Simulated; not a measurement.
**CH₃NOSi: inputs that go wrong**

3 inputs were typed for CH₃NOSi. Each is run as it stands; the log then has to tell whether the result can be used.

Computed with an electronic-structure code, Gaussian basis. Level: the settings change from run to run.

### Step 1. The relaxed structure

The structure was relaxed beforehand with PBE0-D4 in a triple-zeta def2 set.

SMILES `N#CO[SiH3]`, 7 atoms, charge 0, spin multiplicity 1.

Atoms are counted from 1 here; the program's logs count them from 0.

Bond lengths: N1–C2 1.155 Å, C2–O3 1.278 Å, O3–Si4 1.697 Å, Si4–H5 1.474 Å, Si4–H6 1.479 Å, Si4–H7 1.479 Å. Angles: N1–C2–O3 178.6°, C2–O3–Si4 124.2°, O3–Si4–H5 103.3°, O3–Si4–H6 108.3°, O3–Si4–H7 108.3°, H5–Si4–H6 112.6°, H5–Si4–H7 112.5°, H6–Si4–H7 111.4°.

Coordinates:

```xyz
7
CH3NOSi
N     1.9558   -1.2023    1.4963
C     1.0560   -1.0723    0.7846
O     0.0583   -0.9603   -0.0054
Si   -0.6176    0.5214   -0.4841
H    -1.7271    0.1189   -1.3678
H    -1.0852    1.2300    0.7264
H     0.4209    1.2967   -1.1958
```

### Step 2. Input 1

The input, in.yaml:

```yaml
crystal:
  periodic: [false, false, false]
  atoms:
    - {symbol: N, position_ang: [1.955804, -1.202325, 1.496337]}
    - {symbol: C, position_ang: [1.055970, -1.072294, 0.784647]}
    - {symbol: O, position_ang: [0.058330, -0.960290, -0.005405]}
    - {symbol: Si, position_ang: [-0.617592, 0.521402, -0.484071]}
    - {symbol: H, position_ang: [-1.727112, 0.118871, -1.367847]}
    - {symbol: H, position_ang: [-1.085230, 1.230025, 0.726414]}
    - {symbol: H, position_ang: [0.420929, 1.296712, -1.195776]}
basis:
  gaussian: {orbitals: def2-TZVP}
hamiltonian: {xc: {name: M06-2X}}
output: {forces: true}
```

Started as:

```sh
$ dft run in.yaml --threads 2 --pin off --events-out ev --progress --plain --max-ram 4352MiB
```

Output:

```text
Error: YAML parse error: error: line 13 column 19: hamiltonian.xc: no functional is named "M06-2X"; the names, which are not case-sensitive, are SVWN5, SPW92, PBE, PBE0, PBEsol, revPBE, revPBE0, RPBE, rPW86-PBE, HSE06, wPBEh, LC-wPBE, HISS, HF, BLYP, B3LYP, B3LYP5, BHLYP, CAM-B3LYP, r2SCAN, r2SCANh, r2SCAN0, r2SCAN50, B97, wB97, wB97X, wB97X-V, B97M-V, wB97M-V, B2PLYP, B2GP-PLYP, PBE0-DH, PBE-QIDH
  --> <input>:13:19
   |
11 | basis:
12 |   gaussian: {orbitals: def2-TZVP}
13 | hamiltonian: {xc: {name: M06-2X}}
   |                   ^ hamiltonian.xc: no functional is named "M06-2X"; the names, which are not case-sensitive, are SVWN5, SPW92, PBE, PBE0, PBEsol, revPBE, revPBE0, RPBE, rPW86-PBE, HSE06, wPBEh, LC-wPBE, HISS, HF, BLYP, B3LYP, B3LYP5, BHLYP, CAM-B3LYP, r2SCAN, r2SCANh, r2SCAN0, r2SCAN50, B97, wB97, wB97X, wB97X-V, B97M-V, wB97M-V, B2PLYP, B2GP-PLYP, PBE0-DH, PBE-QIDH
14 | output: {forces: true}
   |
```

Run time: 0.05 s. Hardware: 2 threads of Arm Neoverse V1, shared host.

**Diagnosis.** Refused before any calculation. The method's name isn't one that the program takes here. Cure: name a functional that the program knows.

### Step 3. Input 2

The input, in.yaml:

```yaml
crystal:
  periodic: [false, false, false]
  atoms:
    - {symbol: N, position_ang: [1.859545, -1.185879, 1.185918]}
    - {symbol: C, position_ang: [1.322689, -0.870037, 0.600098]}
    - {symbol: O, position_ang: [-0.177379, -1.198927, -0.094652]}
    - {symbol: Si, position_ang: [-0.611460, 0.751454, -0.631147]}
    - {symbol: H, position_ang: [-1.944225, 0.129023, -1.525077]}
    - {symbol: H, position_ang: [-1.347581, 1.157722, 0.563140]}
    - {symbol: H, position_ang: [0.606884, 1.199260, -0.914565]}
basis:
  gaussian: {orbitals: def2-TZVPD}
magnetization: {spin_polarized: true, initial_magnetization: 0}
hamiltonian: {xc: {name: wB97M-V}, dispersion: d4}
accuracy: high
```

Same command.

Output:

```text
Error: invalid value for `hamiltonian.dispersion`: no damping is tabulated for this functional; type it, or the functional that lends it
```

It took 0.05 s on 2 threads of Arm Neoverse V1, shared host.

What is wrong: The program refused the input. The dispersion term doesn't go with the functional. Its coordinates are also moved off the relaxed structure. Fix: leave the dispersion key out, since this functional holds its own nonlocal correlation.

### Step 4. Input 3

The input, in.yaml:

```yaml
crystal:
  periodic: [false, false, false]
  atoms:
    - {symbol: N, position_ang: [2.121964, -1.105059, 1.770306]}
    - {symbol: C, position_ang: [0.788067, -0.968973, 0.597218]}
    - {symbol: O, position_ang: [0.221933, -0.770838, -0.106910]}
    - {symbol: Si, position_ang: [-0.742271, 0.554382, -0.478129]}
    - {symbol: H, position_ang: [-1.917429, 0.074735, -1.469183]}
    - {symbol: H, position_ang: [-1.116796, 1.338249, 0.942471]}
    - {symbol: H, position_ang: [0.297528, 1.438955, -1.127627]}
basis:
  gaussian: {orbitals: STO-3G, point_charges: [{charge: 0.50, position_ang: [5.943, -0.209, 0.999]}]}
hamiltonian: {xc: {name: HF}}
correlation: {active_space: {window: {electrons: 6, orbitals: 2}}}
output: {forces: true}
```

Same command.

Output:

```text
Functional definition: HF
  name "HF"
  cite "Fock, Z. Phys. 61, 126 (1930) doi:10.1007/BF01340294"
  parent pbe
  exchange = exact_x
  correlation = 0
347 factors; integrals over basis functions are off by at most 3.4e-5 eV
mean field evaluation 1: about -12272.8553 eV, gradient 6.0e1 eV
mean field evaluation 2: about -12272.9243 eV, gradient 6.0e1 eV
mean field evaluation 4: about -12284.2824 eV, gradient 3.2e1 eV
mean field evaluation 8: about -12288.3554 eV, gradient 1.7e0 eV
mean field evaluation 16: about -12288.4168 eV, gradient 2.0e-3 eV
mean field evaluation 32: about -12286.0282 eV, gradient 9.6e0 eV
mean field -12288.41678232 eV, -451.5909873620 hartree, gradient 2.4e-6 eV, S^2 0.000000; 3 other end points of the search recorded, 0 dependent functions left out
reference -12288.41678232 eV, -451.5909873620 hartree; 19, 19 occupied and 8, 8 virtual orbitals, 347 factors
Error: 6 electrons in 2 orbitals form no window around the highest filled level of the reference
```

Wall time 0.2 s (2 threads of Arm Neoverse V1, shared host).

**Diagnosis.** It ended in an error. The active space doesn't fit the electrons. Its coordinates are also moved off the relaxed structure. 

### Step 5. Summary

| input | level | ended | cause | time |
| --- | --- | --- | --- | --- |
| 1 | M06-2X/def2-TZVP | refused | the method's name isn't one that the program takes here | 0.05 s |
| 2 | wB97M-V/def2-TZVPD | refused | the dispersion term doesn't go with the functional | 0.05 s |
| 3 | HF/STO-3G | stopped by an error | the active space doesn't fit the electrons | 0.2 s |

2 refused, 1 stopped by an error. A refusal costs next to no computing time.
